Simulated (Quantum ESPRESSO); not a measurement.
# ZrB (Fm-3m) in Quantum ESPRESSO: convergence with number of bands

Aim: find how far number of bands must go before the results for ZrB settle, at PBEsol. This setting moves, with any that are tied to it; all else stays.

Program: Quantum ESPRESSO 7.5. These are calculated values, not measurements. Logs are shortened: lines on timing, memory, paths and dates and some standing lists are left out, and cuts for length are marked.

## 1. The crystal as given

It takes space group Fm-3m (No. 225, cubic). The conventional cell has a = 4.650 Å, b = 4.650 Å, c = 4.650 Å, α = 90.00°, β = 90.00°, γ = 90.00°. Zr (site symmetry m-3m) has 6 B at 2.33 Å as nearest neighbours. B (site symmetry m-3m) is surrounded by 6 Zr at 2.33 Å.

## 2. With number of bands 9

Input file pw.in:

```
&CONTROL
  calculation = 'scf'
  prefix = 'pwscf'
  outdir = './tmp'
  pseudo_dir = './pseudo'
  tprnfor = .true.
  tstress = .true.
  disk_io = 'nowf'
/
&SYSTEM
  ibrav = 0
  nat = 2
  ntyp = 2
  ecutwfc = 45
  ecutrho = 360
  nbnd = 9
  occupations = 'smearing'
  smearing = 'mv'
  degauss = 0.00999582
/
&ELECTRONS
  conv_thr = 4d-10
  electron_maxstep = 120
  mixing_beta = 0.5
/
ATOMIC_SPECIES
Zr    91.2240 zr_pbesol_v1.uspp.F.UPF
B     10.8100 b_pbesol_v1.4.uspp.F.UPF
CELL_PARAMETERS angstrom
   0.0000000000    2.3250000000    2.3250000000
   2.3250000000    0.0000000000    2.3250000000
   2.3250000000    2.3250000000    0.0000000000
ATOMIC_POSITIONS crystal
Zr     0.0000000000    0.0000000000    0.0000000000
B      0.5000000000    0.5000000000    0.5000000000
K_POINTS automatic
10 10 10 0 0 0
```

Potentials or basis: GBRV 1.5 PBEsol.

On the command line:

```bash
$ OMP_NUM_THREADS=1 pw.x -in pw.in > pw.out
```

Run time: 10 s. Hardware: 1 thread of Arm Neoverse V1, shared host; peak memory 0.11 GiB.

What came out:

| Property | Result |
| --- | --- |
| Free energy | -1435.7506 eV |
| Pressure | 29.0 GPa |
| Band gap on the k mesh | none (metal or under the smearing width) |

## 3. With number of bands 10

Changes to pw.in since step 2:

```diff
@@ -15,3 +15,3 @@
   ecutrho = 360
-  nbnd = 9
+  nbnd = 10
   occupations = 'smearing'
```

Potentials or basis: GBRV 1.5 PBEsol.

On the command line:

```bash
$ OMP_NUM_THREADS=1 pw.x -in pw.in > pw.out
```

Run time: 9.8 s. Hardware: 1 thread of Arm Neoverse V1, shared host; peak memory 0.11 GiB.

Results:

* Free energy: -1435.7506 eV
* Pressure: 29.0 GPa
* Band gap on the k mesh: none (metal or under the smearing width)

## 4. With number of bands 11

Changes to pw.in since step 3:

```diff
@@ -15,3 +15,3 @@
   ecutrho = 360
-  nbnd = 10
+  nbnd = 11
   occupations = 'smearing'
```

On the command line:

```bash
$ OMP_NUM_THREADS=1 pw.x -in pw.in > pw.out
```

Wall time 10 s (1 thread of Arm Neoverse V1, shared host); peak memory 0.11 GiB.

What came out:

```
Free energy            : -1435.7506 eV
Pressure               : 29.0 GPa
Band gap on the k mesh : none (metal or under the smearing width)
```

## 5. With number of bands 13

Changes to pw.in since step 4:

```diff
@@ -15,3 +15,3 @@
   ecutrho = 360
-  nbnd = 11
+  nbnd = 13
   occupations = 'smearing'
```

On the command line:

```bash
$ OMP_NUM_THREADS=1 pw.x -in pw.in > pw.out
```

Wall time 11 s (1 thread of Arm Neoverse V1, shared host); peak memory 0.11 GiB.

It converged, with:

| Quantity | Value |
| --- | --- |
| Free energy | -1435.7506 eV |
| Pressure | 29.0 GPa |
| Band gap on the k mesh | none (metal or under the smearing width) |

## 6. With number of bands 17

Changes to pw.in since step 5:

```diff
@@ -15,3 +15,3 @@
   ecutrho = 360
-  nbnd = 13
+  nbnd = 17
   occupations = 'smearing'
```

Potentials or basis: GBRV 1.5 PBEsol.

On the command line:

```bash
$ OMP_NUM_THREADS=1 pw.x -in pw.in > pw.out
```

Run time: 12 s. Hardware: 1 thread of Arm Neoverse V1, shared host; peak memory 0.11 GiB.

It converged, with:

```yaml
Free_energy: -1435.7506 eV
Pressure: 29.0 GPa
Band_gap_on_the_k_mesh: none (metal or under the smearing width)
```

## 7. With number of bands 25

Changes to pw.in since step 6:

```diff
@@ -15,3 +15,3 @@
   ecutrho = 360
-  nbnd = 17
+  nbnd = 25
   occupations = 'smearing'
```

Potentials or basis: GBRV 1.5 PBEsol.

On the command line:

```bash
$ OMP_NUM_THREADS=1 pw.x -in pw.in > pw.out
```

pw.out:

```text
This program is part of the open-source Quantum ESPRESSO suite
     for quantum simulation of materials; please cite
         "P. Giannozzi et al., J. Phys.:Condens. Matter 21 395502 (2009);
         "P. Giannozzi et al., J. Phys.:Condens. Matter 29 465901 (2017);
         "P. Giannozzi et al., J. Chem. Phys. 152 154105 (2020);
     in publications or presentations arising from this work. More details at

     Message from routine setup:
     using ibrav=0 with symmetry is DISCOURAGED, use correct ibrav instead

     G-vector sticks info
     --------------------
     sticks:   dense  smooth     PW     G-vecs:    dense   smooth      PW
     Sum         955     475    151                19603     6879    1243

     Using Slab Decomposition

     bravais-lattice index     =            0
     lattice parameter (alat)  =       6.2135  a.u.
     unit-cell volume          =     169.6272 (a.u.)^3
     number of atoms/cell      =            2
     number of atomic types    =            2
     number of electrons       =        15.00
     number of Kohn-Sham states=           25
     kinetic-energy cutoff     =      45.0000  Ry
     charge density cutoff     =     360.0000  Ry
     scf convergence threshold =      4.0E-10
     mixing beta               =       0.5000
     number of iterations used =            8  plain     mixing
     Exchange-correlation= SLA  PW   PSX  PSC
                           (   1   4  10   8   0   0   0)

     celldm(1)=   6.213507  celldm(2)=   0.000000  celldm(3)=   0.000000
     celldm(4)=   0.000000  celldm(5)=   0.000000  celldm(6)=   0.000000

     crystal axes: (cart. coord. in units of alat)
               a(1) = (   0.000000   0.707107   0.707107 )
               a(2) = (   0.707107   0.000000   0.707107 )
               a(3) = (   0.707107   0.707107   0.000000 )

     reciprocal axes: (cart. coord. in units 2 pi/alat)
               b(1) = ( -0.707107  0.707107  0.707107 )
               b(2) = (  0.707107 -0.707107  0.707107 )
               b(3) = (  0.707107  0.707107 -0.707107 )

     PseudoPot. # 1 for Zr read from file:
     zr_pbesol_v1.uspp.F.UPF
     Pseudo is Ultrasoft + core correction, Zval = 12.0
     Generated by new atomic code, or converted to UPF format
     Using radial grid of  887 points,  6 beta functions with:
                l(1) =   0
                l(2) =   0
                l(3) =   1
                l(4) =   1
                l(5) =   2
                l(6) =   2
     Q(r) pseudized with  6 coefficients,  rinner =    1.200   1.200   1.200
                                                       1.200   1.200

     PseudoPot. # 2 for B  read from file:
     b_pbesol_v1.4.uspp.F.UPF
     Pseudo is Ultrasoft + core correction, Zval =  3.0
     Generated by new atomic code, or converted to UPF format
     Using radial grid of  781 points,  4 beta functions with:
                l(1) =   0
                l(2) =   0
                l(3) =   1
                l(4) =   1
     Q(r) pseudized with  8 coefficients,  rinner =    1.100   1.100   1.100

     atomic species   valence    mass     pseudopotential
     Zr               12.00    91.22400     Zr( 1.00)
     B                 3.00    10.81000     B ( 1.00)

     48 Sym. Ops., with inversion, found

   Cartesian axes

     site n.     atom                  positions (alat units)
         1        Zr     tau(   1) = (   0.0000000   0.0000000   0.0000000  )
         2        B      tau(   2) = (   0.7071068   0.7071068   0.7071068  )

     number of k points=    47  Marzari-Vanderbilt smearing, width (Ry)=  0.0100
                       cart. coord. in units 2pi/alat
        k(    1) = (   0.0000000   0.0000000   0.0000000), wk =   0.0020000
        k(    2) = (   0.0707107   0.0707107  -0.0707107), wk =   0.0160000
        k(    3) = (   0.1414214   0.1414214  -0.1414214), wk =   0.0160000
        k(    4) = (   0.2121320   0.2121320  -0.2121320), wk =   0.0160000
        k(    5) = (   0.2828427   0.2828427  -0.2828427), wk =   0.0160000
        k(    6) = (  -0.3535534  -0.3535534   0.3535534), wk =   0.0080000
[... 39 lines left out ...]
        k(   46) = (  -0.0707107  -0.3535534   0.6363961), wk =   0.0480000
        k(   47) = (  -0.7071068   0.2828427   0.0000000), wk =   0.0240000

     Dense  grid:    19603 G-vectors     FFT dimensions: (  40,  40,  40)

     Smooth grid:     6879 G-vectors     FFT dimensions: (  27,  27,  27)

     Initial potential from superposition of free atoms

     starting charge      14.9977, renormalised to      15.0000

     negative rho (up, down):  5.885E-02 0.000E+00
     Starting wfcs are   17 randomized atomic wfcs +    8 random wfcs

     Self-consistent Calculation

     iteration #  1     ecut=    45.00 Ry     beta= 0.50
     Davidson diagonalization with overlap
     ethr =  1.00E-02,  avg # of iterations =  5.5

     negative rho (up, down):  5.990E-02 0.000E+00
[... 58 lines left out ...]
     iteration #  8     ecut=    45.00 Ry     beta= 0.50
     Davidson diagonalization with overlap
     ethr =  4.64E-12,  avg # of iterations =  1.4

     negative rho (up, down):  6.105E-02 0.000E+00

     End of self-consistent calculation

          k = 0.0000 0.0000 0.0000 (   893 PWs)   bands (ev):

   -32.0880  -9.8611  -9.8611  -9.8611   6.2679  16.4752  16.4752  16.4752
    18.2804  18.2804  18.4251  18.4251  18.4251  25.6789  27.8408  38.4233
    38.4233  38.4233  41.4245  41.4245  41.4245  44.9395  44.9395  49.4991
    49.4991
[... 199 lines left out ...]
   -31.9263 -10.6339 -10.3483 -10.1411   8.6802  13.1111  13.9898  15.3583
    17.4104  20.9305  21.7955  22.8371  24.8863  29.3021  29.3308  31.7672
    34.2684  34.8849  36.5666  39.9765  42.3282  43.5857  44.1343  45.2429
    48.3057

          k =-0.7071 0.0000 0.0000 (   846 PWs)   bands (ev):

   -31.9248 -10.7303 -10.1967 -10.1967   8.1212  13.4228  14.2944  17.1468
    17.1468  20.0709  21.5190  21.5190  25.2384  28.1303  29.9708  34.6424
    34.7892  34.7892  35.2235  39.3318  39.3318  42.7968  47.5000  47.7341
    47.7341

          k = 0.2828 0.1414 0.0000 (   864 PWs)   bands (ev):

   -32.0221 -10.2947 -10.0185  -9.9244   7.8434  13.3824  14.5095  15.0331
    16.9396  19.1551  20.5394  21.5190  24.7073  28.7050  29.0090  32.2686
    34.0145  35.4035  37.4690  41.4309  43.0280  43.6606  46.1070  46.9825
    48.4430
[... 73 lines left out ...]
   -31.9303 -10.5079 -10.4719 -10.1156   9.2605  12.6142  13.7131  14.2763
    18.7513  20.1262  21.8112  23.8735  24.9384  29.2312  29.4128  31.4675
    34.3211  34.3215  36.6486  40.1432  42.1619  43.1545  45.1560  46.1915
    46.6194

          k =-0.7071 0.1414 0.0000 (   854 PWs)   bands (ev):

   -31.9248 -10.6813 -10.2498 -10.2009   8.4059  13.4043  14.1246  15.6154
    17.6876  21.3435  21.4358  21.5232  25.1319  28.8430  29.6703  32.7314
    34.7949  34.8727  36.0347  38.7814  41.6597  44.0411  44.8616  45.6621
    46.6505
[... 10 lines left out ...]
   -31.9288 -10.5281 -10.4225 -10.1603   9.2585  12.8255  13.6302  14.0744
    19.5237  19.7223  21.6017  23.5379  24.9299  29.1357  30.2765  31.6460
    33.2322  35.7479  35.7713  39.3169  42.4145  42.9488  45.5234  45.7160
    47.9561

          k =-0.7071 0.2828 0.0000 (   876 PWs)   bands (ev):

   -31.9248 -10.5513 -10.3865 -10.2077   8.9995  13.4861  13.7680  13.8943
    19.0158  20.4858  21.5300  22.7346  24.8296  29.7079  30.8714  30.9176
    34.1935  35.0636  35.8813  38.1881  42.6815  43.8886  45.7209  46.1177
    46.5923

     the Fermi energy is    14.5631 ev

!    total energy              =    -105.52572269 Ry
     estimated scf accuracy    <          5.4E-11 Ry
     smearing contrib. (-TS)   =       0.00025245 Ry
     internal energy E=F+TS    =    -105.52597513 Ry

     The total energy is F=E-TS. E is the sum of the following terms:
     one-electron contribution =      -8.32944927 Ry
     hartree contribution      =      12.37803633 Ry
     xc contribution           =     -20.81564983 Ry
     ewald contribution        =     -88.75891237 Ry

     convergence has been achieved in   8 iterations

     negative rho (up, down):  6.105E-02 0.000E+00

     Forces acting on atoms (cartesian axes, Ry/au):

     atom    1 type  1   force =     0.00000000   -0.00000000   -0.00000000
     atom    2 type  2   force =    -0.00000000    0.00000000    0.00000000

     Total force =     0.000000     Total SCF correction =     0.000000

     Computing stress (Cartesian axis) and pressure

     negative rho (up, down):  6.105E-02 0.000E+00
          total   stress  (Ry/bohr**3)                   (kbar)     P=      290.18
   0.00197262  -0.00000000   0.00000000          290.18       -0.00        0.00
  -0.00000000   0.00197262   0.00000000           -0.00      290.18        0.00
   0.00000000   0.00000000   0.00197262            0.00        0.00      290.18

=------------------------------------------------------------------------------=
   JOB DONE.
=------------------------------------------------------------------------------=
```

Run time: 17 s. Hardware: 1 thread of Arm Neoverse V1, shared host; peak memory 0.12 GiB.

Results:

* Free energy: -1435.7506 eV
* Pressure: 29.0 GPa
* Band gap on the k mesh: none (metal or under the smearing width)

## 8. The series at a glance

```csv
number of bands,"energy less the tightest run, at zero smearing (meV/atom)",SCF cycles,CPU time (s),peak memory (GiB)
9,0.00,10,10,0.11
10,0.00,9,9.8,0.11
11,0.00,9,10,0.11
13,0.00,9,11,0.11
17,0.00,8,12,0.11
25,0.00,8,17,0.12
```

Against the tightest run, the energy stays within 1 meV/atom from 9 on. The tightest run that finished is the yardstick and may itself not be fully converged.

Caveats: the pressure on the cell as given is tens of GPa.
